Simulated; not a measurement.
# HfN: stress in a strained cell

Aim: deform HfN (zz strain of -3 %) and compute stress, forces and field gradients with LAPW, PAW and all-electron datasets made for the crystal.

Computed with an electronic-structure code (DFT PBE, scalar-relativistic, unless a step's input says otherwise).

### Step 1. Starting point

It takes space group Fm-3m (No. 225, cubic). The conventional cell has a = 4.518 Å, b = 4.518 Å, c = 4.518 Å, α = 90.00°, β = 90.00°, γ = 90.00°. Hf (site symmetry m-3m) has 6 N at 2.26 Å as nearest neighbours. N (site symmetry m-3m) has 6 Hf at 2.26 Å as nearest neighbours.

Structure file:

```
CELL_PARAMETERS angstrom
0.00000 2.25900 2.25900
2.25900 0.00000 2.25900
2.25900 2.25900 0.00000
ATOMIC_POSITIONS crystal
Hf 0.00000 0.00000 0.00000
N 0.50000 0.50000 0.50000
```

Atoms are numbered in the order of the input: Hf1, N2.

### Step 2. The deformed structure

Space group Fm-3m before, I4/mmm after.

### Step 3. Full-potential LAPW

input.yaml

```yaml
crystal:
  lattice:
    - [0.0, 2.259, 2.19123]
    - [2.259, 0.0, 2.19123]
    - [2.259, 2.259, 0.0]
  atoms:
    - { symbol: Hf, position: [0.0, 0.0, 0.0] }
    - { symbol: "N", position: [0.5, 0.5, 0.5] }
kpoints:
  mp_grid: { grid: [10, 10, 10] }
  band_path:
    path:
      - [0.0, 0.0, 0.0]
      - [0.0, 0.5, 0.5]
      - [0.25, 0.75, 0.5]
      - [0.0, 0.5, 0.0]
      - [0.0, 0.0, 0.0]
      - [0.5, 0.5, 0.0]
      - [0.3828515251, 0.6171484749, 0.0]
      - [-0.3828515251, 0.3828515251, 0.0]
      - [0.0, 0.0, 0.0]
    npoints: 5
scf:
  occupations: { method: fermi_dirac, width: 0.03 }
hamiltonian:
  xc: pbe
  pseudopotentials: { kind: all_electron, lapw: { basis_error: 0.001 } }
output:
  forces: true
  stress: true
  eigenvalues: true
```

Command:

```sh
> dft run input.yaml --threads 1 --pin off --max-ram 3072MiB --backend cpu --events-out ev --progress --plain --runs-dir out
```

Log:

```text
LAPW: plane waves up to 9.811 Å⁻¹, error target 1.0e-3 eV per atom; small_component_spin mean_spin; N in spheres of 0.922 Å, 7 of its electrons in bands, Dirac shells []; Hf in spheres of 1.269 Å, 42 of its electrons in bands, Dirac shells []
Engine: dft
Pseudopotentials: kind: all_electron
Pseudopotential: Hf, LAPW, valence charge 42, Koelling and Harmon's equation, gaussian nucleus
Pseudopotential: N, LAPW, valence charge 7, Koelling and Harmon's equation, gaussian nucleus
Functional definition: PBE
  parameter kappa = 0.804
  parameter beta = 0.06672455060314922
  exchange = pbe_x(kappa = kappa, mu = beta*pi^2/3)
  correlation = pbe_c(beta = beta)
Crystal: 2 atoms, lattice volume = 22.364 Å³
Basis set: ecut = 366.7336598861521 eV, 339 PW (Γ), exchange–correlation at level 2
Bands: 30, of which v1, the nominal top of the filled ones, is band 25 counted from 1 (24 counted from 0)
Symmetry: 16 space group operations
Space group: I4/mmm (ITA 139), of the structure as read, at distance tolerance 2.8e-5 Å
k-points: 102 of 1000
Non-local potential: Hf, projectors of the file, none
Non-local potential: N, projectors of the file, none
Initial density: superposition of atomic densities (chi_scale 0.1, normalization cell, long waves kept (reshape's long-wave potential 0.00 eV rms))
Initial wavefunctions: plane waves of lowest kinetic energy (no species holds an atomic orbital)
Functional: x = pbe(κ = 0.804, μ = 0.2195149727645171), c = pbe(β = 0.06672455060314922)
iter 1 solved again at ethr=9.92e-3 eV; its pass at ethr=1.00e-1 eV (dr2=4.86e0 eV) is discarded
SCF iter   1: F=—  HF=-411745.596505 eV  |F-HF|=—  |Δ(HF+E_count)|=         —  Δρ=1.31e-1  dr2=4.86e0  ethr=9.92e-3  ⟨swp⟩=2.0  Hψ=19134  notcnv=0
preconditioner: auto → Kerker (q_TF=auto, 3.109 Å⁻¹)  [metal: Δε(μ)=0.027 eV  Ē_g=19.371 eV  σ=0.030 eV  W_gap=0.22  n_scr=14 (ndim 8)  ℏωp=42.3 eV  f_vac=0.000  D(μ)=0.49/eV (n_scr^D=0)]
iter 2 solved again at ethr=5.37e-4 eV; its pass at ethr=9.92e-3 eV (dr2=2.63e-1 eV) is discarded
SCF iter   2: F=—  HF=-411743.688236 eV  |F-HF|=—  |Δ(HF+E_count)|=    1.91e0  Δρ=3.13e-2  dr2=2.63e-1  ethr=5.37e-4  ⟨swp⟩=2.0  Hψ=15495  notcnv=0
preconditioner: auto → none  [insulator: Δε(μ)=0.086 eV  Ē_g=20.215 eV  σ=0.030 eV  W_gap=0.57  n_scr=14 (ndim 8)  ℏωp=42.3 eV  f_vac=0.000  D(μ)=0.50/eV (n_scr^D=0)  ε∞_Penn≈5.4]
SCF iter   3: F=—  HF=-411743.633298 eV  |F-HF|=—  |Δ(HF+E_count)|=         —  Δρ=1.29e-2  dr2=2.58e-2  ethr=5.37e-4  ⟨swp⟩=2.0  Hψ=9555  notcnv=0
the basis was enlarged: its passes take 418.2 KiB over the memory plan, 1 of 1 planned eigensolver slots
SCF iter   4: F=—  HF=-411743.641984 eV  |F-HF|=—  |Δ(HF+E_count)|=   8.69e-3  Δρ=3.15e-3  dr2=1.60e-3  ethr=5.26e-5  ⟨swp⟩=2.0  Hψ=9666  notcnv=0
SCF iter   5: F=—  HF=-411743.620097 eV  |F-HF|=—  |Δ(HF+E_count)|=   2.19e-2  Δρ=1.16e-3  dr2=2.97e-4  ethr=3.27e-6  ⟨swp⟩=3.0  Hψ=9634  notcnv=0
SCF iter   6: F=—  HF=-411743.620120 eV  |F-HF|=—  |Δ(HF+E_count)|=   2.35e-5  Δρ=1.23e-4  dr2=1.94e-6  ethr=6.06e-7  ⟨swp⟩=2.1  Hψ=9139  notcnv=0
SCF iter   7: F=-411743.620122 eV  HF=-411743.620122 eV  |F-HF|=1.19e-7  |Δ(HF+E_count)|=   1.31e-6  Δρ=2.38e-5  dr2=6.63e-8  ethr=3.95e-9  ⟨swp⟩=3.0  Hψ=9464  notcnv=0
SCF 1 converged in 7 iterations: F = -411743.620122 eV  dr2 = 6.63e-8
NSCF: frozen V_eff on 41 k-points
SCF converged after 7 iterations
Free energy (F): -411743.620122 eV
Harris-Foulkes:  -411743.620122 eV  (|F-HF|=1.19e-7)
Internal energy: -411743.618308 eV  (E = F + TS)
E sigma→0 (E₀):  -411743.619215 eV
Entropy (-TS):   -0.001814 eV (-0.907 meV/atom)
Fermi energy:    25.072240 eV
--- Per-component energies (eV) ---
  E_band       = -4350.912292
  E_kinetic    = 457974.099730
  E_xc         = -8606.319330
  E_electrostatic = -861111.398708  (all electrons and nuclei)
  E_smearing   = -0.001814  (= −TS)
  E_closure    = 0.000000  (closes the sum)
  E_atoms      = -411724.663545  (free atoms, spherical and without spin; not in F)
  Σ components = -411743.620122   (vs F -411743.620122, Δ=0.00e0)
  Basis errors (estimates in eV, not in F): energy 3.5e-4 per atom: plane waves 3.2e-4 (1.8e-4 summed), levels above the bands 1.4e-135, relativity 6.7e-8, radial functions 3.8e-5, core shells 1.0e-6; eigenvalues (radial functions only) 8.9e-6; not estimated: angular momenta, meshes, grids; target (lapw.basis_error) 1.0e-3; muffin-tin radii N 0.922 Å, Hf 1.269 Å
--- Forces (eV/Å), atoms counted from 1 ---
  atom   1  Hf     0.00000000     0.00000000    -0.00000000
  atom   2  N      0.00000000     0.00000000    -0.00000000
  max |Σ_I F_I| component: 3.94e-30 eV/Å
--- Stress (GPa, compression-positive) ---
        9.711001       0.000000       0.000000
        0.000000       9.711001       0.000000
        0.000000       0.000000      26.868652
  P = ⅓ Tr σ = 15.4302 GPa (154.302 kbar)
--- Band table (eV; the first three rows and the last of 102) ---
  k-point 0: bands = ["-352.7134", "-349.0778", "-349.0778", "-349.0608", "-176.9485", "-176.9458", "-176.9319", "-176.9319", "-176.9298", "-37.6313", "-6.0307", "-6.0307", "-6.0030", "7.2997", "12.4278", "12.4278", "12.4428", "12.4717", "12.5809", "12.5809", "12.5847", "21.9860", "21.9860", "22.1691", "24.5123", "24.5123", "24.8576", "26.5632", "26.7944", "27.7900"]
  k-point 1: bands = ["-352.7134", "-349.0778", "-349.0778", "-349.0608", "-176.9485", "-176.9458", "-176.9319", "-176.9319", "-176.9298", "-37.6246", "-6.1358", "-6.0422", "-6.0185", "7.5383", "12.4318", "12.4371", "12.4501", "12.4772", "12.5738", "12.5747", "12.5830", "21.0826", "21.3966", "21.5369", "24.8281", "24.8825", "25.1225", "27.3179", "27.5521", "28.5232"]
  k-point 2: bands = ["-352.7134", "-349.0778", "-349.0778", "-349.0608", "-176.9485", "-176.9458", "-176.9319", "-176.9319", "-176.9298", "-37.6069", "-6.4201", "-6.0720", "-6.0374", "8.1721", "12.4474", "12.4626", "12.4740", "12.4930", "12.5544", "12.5565", "12.5837", "19.3852", "20.3421", "20.4452", "25.3100", "25.7783", "25.8739", "28.8860", "29.2503", "30.1678"]
  k-point 101: bands = ["-352.7134", "-349.0778", "-349.0778", "-349.0608", "-176.9485", "-176.9458", "-176.9319", "-176.9319", "-176.9298", "-37.5310", "-6.8959", "-6.4066", "-6.4066", "8.3873", "12.4759", "12.4759", "12.5006", "12.5379", "12.5489", "12.5489", "12.5613", "19.8095", "20.9809", "21.2502", "21.2502", "29.2682", "30.7539", "30.7539", "30.9223", "33.6559"]
```

It took 13 s on 1 thread of Intel Xeon 6975P-C (Granite Rapids), shared host; peak memory 0.48 GiB.

In short: pressure 15.43 GPa; no gap.

### Step 4. PAW with frozen cores

input.yaml

```yaml
crystal:
  lattice:
    - [0.0, 2.259, 2.19123]
    - [2.259, 0.0, 2.19123]
    - [2.259, 2.259, 0.0]
  atoms:
    - { symbol: Hf, position: [0.0, 0.0, 0.0] }
    - { symbol: "N", position: [0.5, 0.5, 0.5] }
kpoints:
  mp_grid: { grid: [10, 10, 10] }
scf:
  occupations: { method: fermi_dirac, width: 0.03 }
hamiltonian:
  xc: pbe
  pseudopotentials: { kind: paw }
output:
  forces: true
  stress: true
  eigenvalues: true
  efg: { contact_densities: true }
  write_density: true
  write_potential: true
  elf: true
  volumetric_format: npy
```

Command:

```sh
> dft run input.yaml --threads 1 --pin off --max-ram 3072MiB --backend cpu --events-out ev --progress --plain --runs-dir out
```

Log:

```text
Hf: output.efg is read without spin–orbit coupling, which moves field gradients at and beside such atoms by some per cent and up to a factor of two; PAW files take it under magnetization.noncollinear and magnetization.spin_orbit
[... 1 set-up line as earlier in the session ...]
Pseudopotentials: kind: paw
Pseudopotential: Hf, paw, valence charge 26, recommended cutoff 420 eV (normal)
Pseudopotential: N, paw, valence charge 5, recommended cutoff 420 eV (normal)
[... 5 set-up lines as earlier in the session ...]
Crystal: 2 atoms, lattice volume = 22.364 Å³
Basis set: ecut = 420 eV, 427 PW (Γ), exchange–correlation on 48×48×48 points (8 copies of the dense FFT grid, shifted against one another)
Bands: 20, of which v1, the nominal top of the filled ones, is band 16 counted from 1 (15 counted from 0)
[... 2 set-up lines as earlier in the session ...]
k-points: 102 of 1000
Non-local potential: Hf, projectors of the file, l = 0: 3, l = 1: 2, l = 2: 2, l = 3: 3
Non-local potential: N, projectors of the file, l = 0: 2, l = 1: 2, l = 2: 1
PAW form: soft (Blöchl's): semilocal exchange-correlation on the pseudo side does not see the compensation charge
PAW one-centre angular grid: Hf, 590 points (default); XC on 64 Gauss nodes
PAW one-centre angular grid: N, 110 points (default); XC on 64 Gauss nodes
Initial density: superposition of atomic densities (neutral atoms: chi_scale 0, normalization atom), corrected by the library's trained network
Initial wavefunctions: pseudopotential atomic-orbital guess
[... 1 set-up line as earlier in the session ...]
SCF iter   1: F=—  HF=-16108.609938 eV  |F-HF|=—  |Δ(HF+E_count)|=         —  Δρ=4.72e-3  dr2=5.75e-3  ethr=1.77e-3  ⟨swp⟩=5.5  Hψ=8709  notcnv=0
preconditioner: auto → none  [insulator: Δε(μ)=0.078 eV  Ē_g=19.168 eV  σ=0.030 eV  W_gap=0.56  n_scr=14 (ndim 8)  ℏωp=42.3 eV  f_vac=0.000  D(μ)=0.55/eV (n_scr^D=0)  ε∞_Penn≈5.9]
SCF iter   2: F=—  HF=-16108.608431 eV  |F-HF|=—  |Δ(HF+E_count)|=   1.51e-3  Δρ=1.51e-3  dr2=4.93e-4  ethr=1.86e-5  ⟨swp⟩=1.9  Hψ=3358  notcnv=0  defer=21
SCF iter   3: F=—  HF=-16108.608284 eV  |F-HF|=—  |Δ(HF+E_count)|=   1.47e-4  Δρ=3.00e-4  dr2=1.11e-5  ethr=1.59e-6  ⟨swp⟩=2.0  Hψ=2467  notcnv=0  defer=21
SCF iter   4: F=—  HF=-16108.608278 eV  |F-HF|=—  |Δ(HF+E_count)|=   6.40e-6  Δρ=1.51e-4  dr2=3.07e-6  ethr=3.58e-8  ⟨swp⟩=2.0  Hψ=3615  notcnv=0  defer=21
iter 5 did not close the SCF: its close was put off for the readings that it lacked (scf_convergence_deferred on its scf_iter line)
SCF iter   5: F=-16108.608274 eV  HF=-16108.608274 eV  |F-HF|=3.43e-8  |Δ(HF+E_count)|=   3.52e-6  Δρ=1.78e-5  dr2=3.06e-8  ethr=9.91e-9  ⟨swp⟩=2.0  Hψ=3604  notcnv=0  defer=21
SCF iter   6: F=-16108.608274 eV  HF=-16108.608274 eV  |F-HF|=5.02e-10  |Δ(HF+E_count)|=   1.24e-8  Δρ=2.85e-6  dr2=1.11e-9  ethr=9.87e-11  ⟨swp⟩=6.8  Hψ=12956  notcnv=0
SCF 1 converged in 6 iterations: F = -16108.608274 eV  dr2 = 1.11e-9
SCF converged after 6 iterations
Free energy (F): -16108.608274 eV
Harris-Foulkes:  -16108.608274 eV  (|F-HF|=5.02e-10)
Internal energy: -16108.606462 eV  (E = F + TS)
E sigma→0 (E₀):  -16108.607368 eV
Entropy (-TS):   -0.001812 eV (-0.906 meV/atom)
Fermi energy:    24.706459 eV
--- Per-component energies (eV) ---
  E_band       = 207.011456
  E_kinetic    = 559.982531
  E_local      = -4634.411685  (includes V_loc(G=0)·N_el)
  E_nonlocal   = -1197.987135
  E_hartree    = 2211.309745
  E_xc         = -362.650700
  E_vxc        = -346.186768  (∫ρ·V_xc dr)
  E_paw        = -7055.478591  (= ΣΔE_a)
  E_vpaw       = 1402.992400  (= ΣTr[D̂ρ^β])
  E_aug_tail   = 0.000096  (compensation charges beyond the density's cutoff)
  E_ewald      = -5629.370723
  E_smearing   = -0.001812  (= −TS)
  E_closure    = -0.000000  (closes the sum)
  Σ components = -16108.608274   (vs F -16108.608274, Δ=0.00e0)
--- Forces (eV/Å), atoms counted from 1 ---
  atom   1  Hf    -0.00000000     0.00000000     0.00000000
  atom   2  N      0.00000000     0.00000000    -0.00000000
  max |Σ_I F_I| component: 1.10e-29 eV/Å
--- Stress (GPa, compression-positive) ---
        9.633336       0.000000       0.000000
        0.000000       9.633336       0.000000
        0.000000      -0.000000      26.808476
  P = ⅓ Tr σ = 15.3584 GPa (153.584 kbar)
--- PAW observables at the nuclei: V_zz in 10²¹ V/m², potentials from the cell's mean, atoms counted from 1 ---
  atom   1  Hf V_zz =   -14.676914   η = 0.0000   by run symmetry: allowed
            electrostatic potential = -14187.741886 V   contact ρ = 7528544.506017 e/Å³
  atom   2  N  V_zz =    -1.094711   η = 0.0000   by run symmetry: allowed
            electrostatic potential = -529.051179 V   contact ρ = 1414.167115 e/Å³
--- Band table (eV; the first three rows and the last of 102) ---
  k-point 0: bands = ["-37.9986", "-6.3999", "-6.3999", "-6.3706", "6.9320", "12.0650", "12.0650", "12.0815", "12.1102", "12.2194", "12.2194", "12.2231", "21.6162", "21.6162", "21.7993", "24.1500", "24.1500", "24.4945", "26.1985", "26.4327"]
  k-point 1: bands = ["-37.9919", "-6.5046", "-6.4113", "-6.3865", "7.1706", "12.0690", "12.0743", "12.0888", "12.1157", "12.2122", "12.2131", "12.2214", "20.7130", "21.0277", "21.1680", "24.4639", "24.5194", "24.7586", "26.9530", "27.1896"]
  k-point 2: bands = ["-37.9741", "-6.7888", "-6.4410", "-6.4053", "7.8043", "12.0847", "12.0999", "12.1125", "12.1316", "12.1927", "12.1951", "12.2221", "19.0163", "19.9745", "20.0782", "24.9431", "25.4138", "25.5089", "28.5213", "28.8864"]
  k-point 101: bands = ["-37.8981", "-7.2631", "-6.7756", "-6.7756", "8.0203", "12.1128", "12.1128", "12.1388", "12.1766", "12.1875", "12.1875", "12.2000", "19.4440", "20.6178", "20.8811", "20.8811", "28.9052", "30.3871", "30.3871", "30.5535"]
```

Run time: 2.8 s. Hardware: 1 thread of Intel Xeon 6975P-C (Granite Rapids), shared host; peak memory 0.46 GiB.

Read from it: pressure 15.36 GPa; no gap; Vzz Hf1 -14.68 (η = 0.00), N2 -1.09 (η = 0.00) (10²¹ V/m²).

The fields are shown in the conventional cell of this run's space group, carried over from its grid by interpolation.

Density in a lattice plane of the grid's cell (edges 3.19 and 4.38 Å, at 0.000 of the third edge), which holds Hf and N.

Ten even steps from ' ' (0.14 e/Å³) to '@' (35.47 e/Å³):
```
%%**==::..                  ..::==**
==--::..                      ..::--
....                              ..
                                    
                                    
                                    
                                    
                                    
                                    
                                    
                                    
                                    
                                    
                                    
                                    
                                    
....                              ..
==--::..                      ..::--
%%**==::..                  ..::==**
@@%%++--..                  ..--++%%
```
Columns run along the first of these edges and rows up along the second, over one cell in 18 and 20 even steps from the bottom left corner. Atoms in the plane (fractional): Hf at (0.00, 0.00), N at (0.00, 0.50).

ELF in the same plane.

Ten even steps from ' ' (0.00) to '@' (0.84):
```
@@@@@@@@##==::..........::==##@@@@@@
@@@@@@%%**--......::......--**%%@@@@
%%%%##++--::......::......::--++##%%
====--::........::::::........::--==
::::::::::::::::::::::::::::::::::::
****++++====--::::::::::--====++++**
@@@@@@%%##**==--::::::--==**##%%@@@@
##%%@@@@%%##++--::::::--++##%%@@@@%%
::==##@@@@%%++--::..::--++%%@@@@##==
  ..**%%@@%%**--::..::--**%%@@%%**..
::==##@@@@%%++--::..::--++%%@@@@##==
##%%@@@@%%##++--::::::--++##%%@@@@%%
@@@@@@%%##**==--::::::--==**##%%@@@@
****++++====--::::::::::--====++++**
::::::::::::::::::::::::::::::::::::
====--::........::::::........::--==
%%%%##++--::......::......::--++##%%
@@@@@@%%**--......::......--**%%@@@@
@@@@@@@@##==::..........::==##@@@@@@
%%@@@@@@%%++::..........::++%%@@@@@@
```
Columns run along the first of these edges and rows up along the second, over one cell in 18 and 20 even steps from the bottom left corner. Atoms in the plane (fractional): Hf at (0.00, 0.00), N at (0.00, 0.50).

Both are smooth fields of the valence electrons: close to the nuclei they are not physical.

The highest ELF values outside the cores: 0.82 in the shell around N, 0.6 Å from N.

[end of part 1 of 2]
